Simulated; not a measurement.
**InH2+ (triplet): wB97M-V, B2PLYP, RPA-PBE over vertical gaps between states and displaced geometries, def2-TZVPP**

How well do these functionals follow the top wave-function level for InH2+ (triplet) over vertical gaps between states and displaced geometries?

The runs use an electronic-structure code, Gaussian basis; def2-TZVPP, all electrons in the functionals, frozen cores in the correlation of double hybrids and RPA.

The runs, in order: wB97M-V, B2PLYP, RPA-PBE, at charge 1, triplet; charge 1, singlet; charge 1, quintet; displaced geometry v1; displaced geometry v2.

9 further runs of the same task are left out: 2 for a known fault of the program, 2 that didn't finish, 5 set aside as unsound or not needed.

### Step 1. The geometry

The geometry is a PBE0/def2-TZVP stationary point (not a proven minimum). No spin-orbit coupling is included. Elements past krypton take def2 core potentials.

3 atoms, charge 1, spin multiplicity 3.

Atoms are counted from 1 here; the program's logs count them from 0.

Bond lengths: In1–H2 1.966 Å, In1–H3 1.966 Å. Angles: H2–In1–H3 71.1°.

No dispersion term is added; wB97M-V holds VV10 nonlocal correlation.

The geometry shown and the zero of energy belong to the point charge 1, triplet. The yardstick, FCI, and other wave-function levels (R restricted, U unrestricted, valence and pair active spaces) come from earlier runs.

### Step 2. wB97M-V, charge 1, triplet

Input file in.yaml:

```yaml
crystal:
  periodic: [false, false, false]
  atoms:
    - {symbol: In, position_ang: [0.000000, 0.000000, -0.027604]}
    - {symbol: H, position_ang: [0.000000, 1.143293, 1.572214]}
    - {symbol: H, position_ang: [0.000000, -1.143293, 1.572214]}
basis:
  gaussian: {orbitals: def2-TZVPP}
total_charge: 1
magnetization: {spin_polarized: true, initial_magnetization: 2}
hamiltonian: {xc: {name: wB97M-V}}
output: {forces: true, orbitals: {seedname: orbitals}}
```

Run with:

```sh
> dft run in.yaml --threads 1 --pin off --events-out ev --progress --plain --max-ram 2393MiB
```

The program printed, shortened:

```text
Functional definition: wB97M-V
  name "wB97M-V"
  cite "Mardirossian & Head-Gordon, J. Chem. Phys. 144, 214110 (2016) doi:10.1063/1.4952647"
  cite "Becke, J. Chem. Phys. 107, 8554 (1997) doi:10.1063/1.475007"
  cite "Vydrov & Van Voorhis, J. Chem. Phys. 133, 244103 (2010) doi:10.1063/1.3521275"
  # Of w^i u^j: cxij and so on, Table III.
[...]
  gx(w, u) = 1 - cx + cx01*u + cx10*w
  gss(w, u) = css00 + css04*u^4 + css10*w + css20*w^2 + css43*w^4*u^3
  gos(w, u) = cos00 + cos10*w + (cos20 + cos21*u)*w^2 + (cos60 + cos61*u)*w^6
[...]
      + integral(e_c_pw_mod_opposite_spin*gos(b97_w_opposite, b97_u_opposite)) + vv10(b, c)
542 factors; their error is unknown
129 factors; integrals over basis functions are off by at most 6.7e-5 eV
[...]
mean field -5193.56076519 eV, -190.8598377987 hartree, gradient 3.5e-5 eV, S^2 2.018112; 0 other end points of the search recorded, 0 dependent functions left out
[...]
reference -5193.56080191 eV, -190.8598391483 hartree; 12, 10 occupied and 66, 68 virtual orbitals, 542 factors
Total energy: -5193.56080191 eV, -190.8598391483 hartree
Atom 0 at     0.000000     0.000000    -0.027604 Å, force    -0.000000     0.000000     0.084403 eV/Å
Atom 1 at     0.000000     1.143293     1.572214 Å, force     0.000000    -0.043035    -0.042201 eV/Å
Atom 2 at     0.000000    -1.143293     1.572214 Å, force     0.000000     0.043035    -0.042201 eV/Å
Dipole moment:    -0.000000     0.000000     0.154910 e Å
```

Wall time 6 s (1 thread of Arm Neoverse V2, shared host).

From the report: ⟨S²⟩ of the determinant 2.018 (pure triplet: 2.00).

### Step 3. wB97M-V, charge 1, singlet

Changes to in.yaml since step 2:

```diff
@@ -9,3 +9,3 @@
 total_charge: 1
-magnetization: {spin_polarized: true, initial_magnetization: 2}
+magnetization: {spin_polarized: true, initial_magnetization: 0}
 hamiltonian: {xc: {name: wB97M-V}}
```

Launched as before.

The program printed, shortened:

```text
Functional definition: wB97M-V
  name "wB97M-V"
  cite "Mardirossian & Head-Gordon, J. Chem. Phys. 144, 214110 (2016) doi:10.1063/1.4952647"
  cite "Becke, J. Chem. Phys. 107, 8554 (1997) doi:10.1063/1.475007"
  cite "Vydrov & Van Voorhis, J. Chem. Phys. 133, 244103 (2010) doi:10.1063/1.3521275"
  # Of w^i u^j: cxij and so on, Table III.
[...]
  gx(w, u) = 1 - cx + cx01*u + cx10*w
  gss(w, u) = css00 + css04*u^4 + css10*w + css20*w^2 + css43*w^4*u^3
  gos(w, u) = cos00 + cos10*w + (cos20 + cos21*u)*w^2 + (cos60 + cos61*u)*w^6
[...]
      + integral(e_c_pw_mod_opposite_spin*gos(b97_w_opposite, b97_u_opposite)) + vv10(b, c)
542 factors; their error is unknown
129 factors; integrals over basis functions are off by at most 6.7e-5 eV
[...]
mean field -5193.41877531 eV, -190.8546197671 hartree, gradient 1.1e-5 eV, S^2 0.924710; 7 other end points of the search recorded, 0 dependent functions left out
[...]
reference -5193.41881326 eV, -190.8546211616 hartree; 11, 11 occupied and 67, 67 virtual orbitals, 542 factors
Total energy: -5193.41881326 eV, -190.8546211616 hartree
Atom 0 at     0.000000     0.000000    -0.027604 Å, force    -0.000000    -0.000000     1.046921 eV/Å
Atom 1 at     0.000000     1.143293     1.572214 Å, force     0.000000     0.492264    -0.523460 eV/Å
Atom 2 at     0.000000    -1.143293     1.572214 Å, force    -0.000000    -0.492264    -0.523461 eV/Å
Dipole moment:    -0.000000     0.000000    -0.002305 e Å
```

Run time: 26 s. Hardware: 1 thread of Arm Neoverse V2, shared host.

From the report: ⟨S²⟩ of the determinant 0.925 (pure singlet: 0.00). The determinant is far from a pure spin state, so its energy mixes those of several spin states (harmless only where they are near-degenerate, as at dissociation).

From charge 1, triplet: +13.7 kJ/mol.

### Step 4. wB97M-V, charge 1, quintet

Changes to in.yaml since step 3:

```diff
@@ -9,4 +9,4 @@
 total_charge: 1
-magnetization: {spin_polarized: true, initial_magnetization: 0}
+magnetization: {spin_polarized: true, initial_magnetization: 4}
 hamiltonian: {xc: {name: wB97M-V}}
-output: {forces: true, orbitals: {seedname: orbitals}}
+output: {orbitals: {seedname: orbitals}}
```

The command is unchanged.

The program printed, shortened:

```text
Functional definition: wB97M-V
  name "wB97M-V"
  cite "Mardirossian & Head-Gordon, J. Chem. Phys. 144, 214110 (2016) doi:10.1063/1.4952647"
  cite "Becke, J. Chem. Phys. 107, 8554 (1997) doi:10.1063/1.475007"
  cite "Vydrov & Van Voorhis, J. Chem. Phys. 133, 244103 (2010) doi:10.1063/1.3521275"
  # Of w^i u^j: cxij and so on, Table III.
[...]
  gx(w, u) = 1 - cx + cx01*u + cx10*w
  gss(w, u) = css00 + css04*u^4 + css10*w + css20*w^2 + css43*w^4*u^3
  gos(w, u) = cos00 + cos10*w + (cos20 + cos21*u)*w^2 + (cos60 + cos61*u)*w^6
[...]
      + integral(e_c_pw_mod_opposite_spin*gos(b97_w_opposite, b97_u_opposite)) + vv10(b, c)
542 factors; their error is unknown
129 factors; integrals over basis functions are off by at most 6.7e-5 eV
[...]
mean field -5186.97289840 eV, -190.6177381596 hartree, gradient 8.0e-5 eV, S^2 6.001836; 0 other end points of the search recorded, 0 dependent functions left out
reference -5186.97294376 eV, -190.6177398265 hartree; 13, 9 occupied and 65, 69 virtual orbitals, 542 factors
Total energy: -5186.97294376 eV, -190.6177398265 hartree
```

Wall time 5.5 s (1 thread of Arm Neoverse V2, shared host).

From the report: ⟨S²⟩ of the determinant 6.002 (pure quintet: 6.00).

From charge 1, triplet: +635.6 kJ/mol.

### Step 5. wB97M-V, displaced geometry v1

Input file in.yaml:

```yaml
crystal:
  periodic: [false, false, false]
  atoms:
    - {symbol: In, position_ang: [-0.000399, -0.000233, -0.027044]}
    - {symbol: H, position_ang: [-0.001233, 1.126917, 1.561621]}
    - {symbol: H, position_ang: [0.046731, -1.100359, 1.519008]}
basis:
  gaussian: {orbitals: def2-TZVPP}
total_charge: 1
magnetization: {spin_polarized: true, initial_magnetization: 2}
hamiltonian: {xc: {name: wB97M-V}}
output: {forces: true, orbitals: {seedname: orbitals}}
```

Launched as before.

The program printed, shortened:

```text
Functional definition: wB97M-V
  name "wB97M-V"
  cite "Mardirossian & Head-Gordon, J. Chem. Phys. 144, 214110 (2016) doi:10.1063/1.4952647"
  cite "Becke, J. Chem. Phys. 107, 8554 (1997) doi:10.1063/1.475007"
  cite "Vydrov & Van Voorhis, J. Chem. Phys. 133, 244103 (2010) doi:10.1063/1.3521275"
  # Of w^i u^j: cxij and so on, Table III.
[...]
  gx(w, u) = 1 - cx + cx01*u + cx10*w
  gss(w, u) = css00 + css04*u^4 + css10*w + css20*w^2 + css43*w^4*u^3
  gos(w, u) = cos00 + cos10*w + (cos20 + cos21*u)*w^2 + (cos60 + cos61*u)*w^6
[...]
      + integral(e_c_pw_mod_opposite_spin*gos(b97_w_opposite, b97_u_opposite)) + vv10(b, c)
542 factors; their error is unknown
129 factors; integrals over basis functions are off by at most 6.6e-5 eV
[...]
mean field -5193.55981786 eV, -190.8598029853 hartree, gradient 3.2e-5 eV, S^2 2.016625; 0 other end points of the search recorded, 0 dependent functions left out
[...]
reference -5193.55985442 eV, -190.8598043285 hartree; 12, 10 occupied and 66, 68 virtual orbitals, 542 factors
Total energy: -5193.55985442 eV, -190.8598043285 hartree
Atom 0 at    -0.000399    -0.000233    -0.027044 Å, force    -0.002812     0.031067    -0.142712 eV/Å
Atom 1 at    -0.001233     1.126917     1.561621 Å, force     0.000223     0.023634     0.049375 eV/Å
Atom 2 at     0.046731    -1.100359     1.519008 Å, force     0.002590    -0.054701     0.093337 eV/Å
Dipole moment:     0.002071     0.009208     0.151878 e Å
```

Run time: 6.5 s. Hardware: 1 thread of Arm Neoverse V2, shared host.

From the report: ⟨S²⟩ of the determinant 2.017 (pure triplet: 2.00).

From charge 1, triplet: +0.1 kJ/mol.

### Step 6. wB97M-V, displaced geometry v2

Input file in.yaml:

```yaml
crystal:
  periodic: [false, false, false]
  atoms:
    - {symbol: In, position_ang: [0.002184, 0.000135, -0.027733]}
    - {symbol: H, position_ang: [-0.162690, 1.151802, 1.583679]}
    - {symbol: H, position_ang: [-0.086070, -1.167208, 1.575498]}
basis:
  gaussian: {orbitals: def2-TZVPP}
total_charge: 1
magnetization: {spin_polarized: true, initial_magnetization: 2}
hamiltonian: {xc: {name: wB97M-V}}
output: {forces: true, orbitals: {seedname: orbitals}}
```

The command is unchanged.

The program printed, shortened:

```text
Functional definition: wB97M-V
  name "wB97M-V"
  cite "Mardirossian & Head-Gordon, J. Chem. Phys. 144, 214110 (2016) doi:10.1063/1.4952647"
  cite "Becke, J. Chem. Phys. 107, 8554 (1997) doi:10.1063/1.475007"
  cite "Vydrov & Van Voorhis, J. Chem. Phys. 133, 244103 (2010) doi:10.1063/1.3521275"
  # Of w^i u^j: cxij and so on, Table III.
[...]
  gx(w, u) = 1 - cx + cx01*u + cx10*w
  gss(w, u) = css00 + css04*u^4 + css10*w + css20*w^2 + css43*w^4*u^3
  gos(w, u) = cos00 + cos10*w + (cos20 + cos21*u)*w^2 + (cos60 + cos61*u)*w^6
[...]
      + integral(e_c_pw_mod_opposite_spin*gos(b97_w_opposite, b97_u_opposite)) + vv10(b, c)
542 factors; their error is unknown
129 factors; integrals over basis functions are off by at most 6.7e-5 eV
[...]
mean field -5193.55723728 eV, -190.8597081504 hartree, gradient 2.1e-5 eV, S^2 2.018771; 0 other end points of the search recorded, 0 dependent functions left out
[...]
reference -5193.55727409 eV, -190.8597095031 hartree; 12, 10 occupied and 66, 68 virtual orbitals, 542 factors
Total energy: -5193.55727409 eV, -190.8597095031 hartree
Atom 0 at     0.002184     0.000135    -0.027733 Å, force    -0.012401    -0.000756     0.157486 eV/Å
Atom 1 at    -0.162690     1.151802     1.583679 Å, force     0.008675    -0.074486    -0.079016 eV/Å
Atom 2 at    -0.086070    -1.167208     1.575498 Å, force     0.003726     0.075242    -0.078471 eV/Å
Dipole moment:    -0.012360    -0.000398     0.156819 e Å
```

Run time: 7.5 s. Hardware: 1 thread of Arm Neoverse V2, shared host.

From the report: ⟨S²⟩ of the determinant 2.019 (pure triplet: 2.00).

From charge 1, triplet: +0.3 kJ/mol.

### Step 7. B2PLYP, charge 1, triplet

Input file in.yaml:

```yaml
crystal:
  periodic: [false, false, false]
  atoms:
    - {symbol: In, position_ang: [0.000000, 0.000000, -0.027604]}
    - {symbol: H, position_ang: [0.000000, 1.143293, 1.572214]}
    - {symbol: H, position_ang: [0.000000, -1.143293, 1.572214]}
basis:
  gaussian: {orbitals: def2-TZVPP}
total_charge: 1
magnetization: {spin_polarized: true, initial_magnetization: 2}
hamiltonian: {xc: {name: B2PLYP}}
correlation: {electrons: outside_noble_gas}
```

Launched as before.

The program printed, shortened:

```text
Functional definition: B2PLYP
  name "B2PLYP"
  cite "Grimme, J. Chem. Phys. 124, 034108 (2006) doi:10.1063/1.2148954"
  cite "Becke, Phys. Rev. A 38, 3098 (1988) doi:10.1103/PhysRevA.38.3098"
  cite "Lee, Yang & Parr, Phys. Rev. B 37, 785 (1988) doi:10.1103/PhysRevB.37.785"
[...]
631 factors; integrals over basis functions are off by at most 8.2e-4 eV
[...]
mean field -5187.40428128 eV, -190.6335911880 hartree, gradient 3.3e-6 eV, S^2 2.029687; 0 other end points of the search recorded, 0 dependent functions left out
9 core orbitals not correlated: weight in the atoms' cores, before any rotation towards them, 0.996 or more for the frozen orbitals, at most 0.003 for the correlated occupied ones
reference -5187.40440458 eV, -190.6335957193 hartree; 3, 1 occupied and 66, 68 virtual orbitals, 631 factors
second order -1.23426518 eV of doubles, -0.00000000 eV of singles
Total energy: -5187.73765618 eV, -190.6458424897 hartree
```

It took 2.3 s on 1 thread of Arm Neoverse V2, shared host.

From the report: ⟨S²⟩ of the determinant 2.030 (pure triplet: 2.00).

### Step 8. B2PLYP, charge 1, singlet

Changes to in.yaml since step 7:

```diff
@@ -9,3 +9,3 @@
 total_charge: 1
-magnetization: {spin_polarized: true, initial_magnetization: 2}
+magnetization: {spin_polarized: true, initial_magnetization: 0}
 hamiltonian: {xc: {name: B2PLYP}}
```

The command is unchanged.

The program printed, shortened:

```text
Functional definition: B2PLYP
  name "B2PLYP"
  cite "Grimme, J. Chem. Phys. 124, 034108 (2006) doi:10.1063/1.2148954"
  cite "Becke, Phys. Rev. A 38, 3098 (1988) doi:10.1103/PhysRevA.38.3098"
  cite "Lee, Yang & Parr, Phys. Rev. B 37, 785 (1988) doi:10.1103/PhysRevB.37.785"
[...]
631 factors; integrals over basis functions are off by at most 8.2e-4 eV
[...]
mean field -5187.22758333 eV, -190.6270976581 hartree, gradient 3.3e-6 eV, S^2 0.980870; 9 other end points of the search recorded, 0 dependent functions left out
9 core orbitals not correlated: weight in the atoms' cores, before any rotation towards them, 0.997 or more for the frozen orbitals, at most 0.002 for the correlated occupied ones
reference -5187.22770808 eV, -190.6271022427 hartree; 2, 2 occupied and 67, 67 virtual orbitals, 631 factors
second order -1.35174988 eV of doubles, -0.00000000 eV of singles
Total energy: -5187.59268055 eV, -190.6405147335 hartree
```

Wall time 8 s (1 thread of Arm Neoverse V2, shared host).

From the report: ⟨S²⟩ of the determinant 0.981 (pure singlet: 0.00). The determinant is far from a pure spin state, so its energy mixes those of several spin states (harmless only where they are near-degenerate, as at dissociation).

From charge 1, triplet: +14.0 kJ/mol.

(Part 1 of 2 ends here.)
